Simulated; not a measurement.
# HfZn (Pm-3m): relaxation of the ions, by script

The task is a relaxation of the ions, for HfZn (Pm-3m).

All numbers are computed with an electronic-structure code, driven from Python. Level of theory: DFT PBEsol, plane waves, PAW.

## (1) Starting point

The structure is cubic, space group Pm-3m (No. 221). The conventional cell has a = 3.275 Å, b = 3.275 Å, c = 3.275 Å, α = 90.00°, β = 90.00°, γ = 90.00°. Hf (site symmetry m-3m) is surrounded by 8 Zn at 2.84 Å. Around Zn (site symmetry m-3m) lie 8 Hf at 2.84 Å.

No structure file is read: the coordinates are typed or built in the script.

## (2) The code

run_relax.py reads:

```python
import dft
from ase.data import atomic_numbers
import numpy as np
import spglib

system = (
    dft.Lattice.of((3.2751, 0.0, 0.0), (0.0, 3.2751, 0.0), (0.0, 0.0, 3.2751))
    .atom("Hf", (0.5, 0.5, 0.5))
    .atom("Zn", (0.0, 0.0, 0.0))
)

calc = (
    system.calculation()
    .functional("PBEsol")
    .kpoints(6)
    .occupations("fermi_dirac", width=0.1)
    .relax(force_tolerance=0.01, random_displacement=True, displacement_amplitude=0.15, displacement_seed=289)
    .band_table()
)
steps = []


def follow(event):
    if event["event"] != "relax_step":
        return
    row = event["data"]
    steps.append(row)
    print(f"step {row['step']:3d}  E = {row['lagrangian_ev']:.5f} eV  largest force component = {row['allowed_force_max_ev_ang']:.4f} eV/A")


out = calc.session().plan(threads=1).execute(on_event=follow)
report = out.report

first, last = steps[0], steps[-1]
symbols = [site.symbol for site in out.lattice.sites]
print(f"energy gained {first['lagrangian_ev'] - last['lagrangian_ev']:.4f} eV in {len(steps) - 1} steps")

print("atom   start x y z (A)              end x y z (A)")
for symbol, a, b in zip(symbols, first["positions_ang"], last["positions_ang"]):
    print(f"{symbol:3s}", " ".join(f"{v:8.4f}" for v in a), "  ", " ".join(f"{v:8.4f}" for v in b))

fractions = [site.position_frac for site in out.lattice.sites]
numbers = [atomic_numbers[s] for s in symbols]
for tolerance in (1e-3, 1e-2, 1e-1):
    print(f"space group at {tolerance} A:", spglib.get_spacegroup((out.lattice.cell_ang, fractions, numbers), symprec=tolerance))

for key in ("converged", "n_iterations", "n_electrons", "n_kpoints", "n_pw", "n_symmetry_ops", "free_energy_ev", "fermi_energy_ev"):
    print(f"{key:18s} {report[key]}")

gap = None if "band_edges_ev" not in report else report["band_edges_ev"][1] - report["band_edges_ev"][0]
print("gap on the k mesh:", "withheld (metal, or smearing too wide to tell)" if gap is None else f"{gap:.3f} eV")
print("lowest empty less highest filled band, by band count:", round(report["gap_by_band_count_ev"], 3), "eV")
```

## (3) What the engine is handed

The engine receives this input:

```yaml
crystal:
  lattice:
    - [3.2751, 0.0, 0.0]
    - [0.0, 3.2751, 0.0]
    - [0.0, 0.0, 3.2751]
  atoms:
    - { symbol: Hf, position: [0.5, 0.5, 0.5] }
    - { symbol: Zn, position: [0.0, 0.0, 0.0] }
kpoints:
  mp_grid:
    grid: [6, 6, 6]
hamiltonian:
  xc: pbesol
scf:
  occupations:
    method: fermi_dirac
    width: 0.1
relax:
  f_tol: 0.01
  random_displacement:
    amplitude: 0.15
    seed: 289
output:
  eigenvalues: true
```

## (4) Launch

Started as:

```sh
python run_relax.py
```

The log of the run:

```text
DeckWarning: basis.ecutwfc = 420 eV, auto-derived from the records' recommended cutoffs: set by Hf (normal level)
step   1  E = -18879.15715 eV  largest force component = 1.3353 eV/A
step   2  E = -18879.36170 eV  largest force component = 0.1969 eV/A
step   3  E = -18879.36852 eV  largest force component = 0.0020 eV/A
step   4  E = -18879.36852 eV  largest force component = 0.0020 eV/A
energy gained 0.2114 eV in 3 steps
atom   start x y z (A)              end x y z (A)
Hf    1.7541   1.7207   1.6824      1.6228   1.6624   1.6542
Zn   -0.1457  -0.0338  -0.0118     -0.0144   0.0245   0.0164
space group at 0.001 A: R3m (160)
space group at 0.01 A: Pm-3m (221)
space group at 0.1 A: Pm-3m (221)
converged          True
n_iterations       3
n_electrons        38.0
n_kpoints          112
n_pw               691
n_symmetry_ops     1
free_energy_ev     -18879.36852446733
fermi_energy_ev    17.26448231366754
gap on the k mesh: withheld (metal, or smearing too wide to tell)
lowest empty less highest filled band, by band count: -0.522 eV
```

(Warnings from the package without file and line.)

Run time: 38 s. Hardware: 1 thread of Arm Neoverse V1, shared host; peak memory 0.48 GiB.

Lines on the test bed's own set-up are left out of the output.

## (5) What the engine kept of the run

The report of the run holds:

```
                                                                  item         value
                                                     SCF cycles in all            20
                                                       k-points solved           112
                                                           plane waves           691
                                                                 bands            23
                                                     valence electrons            38
                                                      free energy (eV)  -18879.36852
                                                      Fermi level (eV)        17.264
lowest empty less highest filled level on the mesh, by band count (eV)        -0.522
```

## (6) The relaxation, step by step

Relaxation path:

| step | energy from step 1 (eV/cell) | largest force component (eV/Å) |
| --- | --- | --- |
| 1 | 0.0000 | 1.3353 |
| 2 | -0.2045 | 0.1969 |
| 3 | -0.2114 | 0.0020 |
| 4 | -0.2114 | 0.0020 |

Step 1 is the start.

## (7) Summary of results

```
                    quantity                                value
                 free energy  -18879.3685 eV (-9439.6843 eV/atom)
     moves of the relaxation                                    2
               energy gained                       105.7 meV/atom
last largest force component                          0.0020 eV/Å
```

The relaxation took 2 moves; the largest shift is 0.146 Å. The script had first distorted the structure, so the gain undoes that, in part or whole. Within 0.02 Å the atoms end in space group Pm-3m, from P1 at the start. Caveats:
- For a metal this k-point mesh is coarse: on a finer one energies can move by several to tens of meV an atom and pressures by half a GPa or more, differences at one mesh by less.
- An absolute Fermi energy rests on an arbitrary zero of the periodic potential and has no direct meaning.
- Energies along a relaxation are free energies. A last row that repeats the one before re-solves the same geometry more tightly.
- The first row is the displaced cell, and groups found at tight tolerances show what the force threshold leaves of the kick.
- This cell is a computed structure, which may not be the phase found in nature. Spin-orbit coupling is left out, though heavy elements are present.
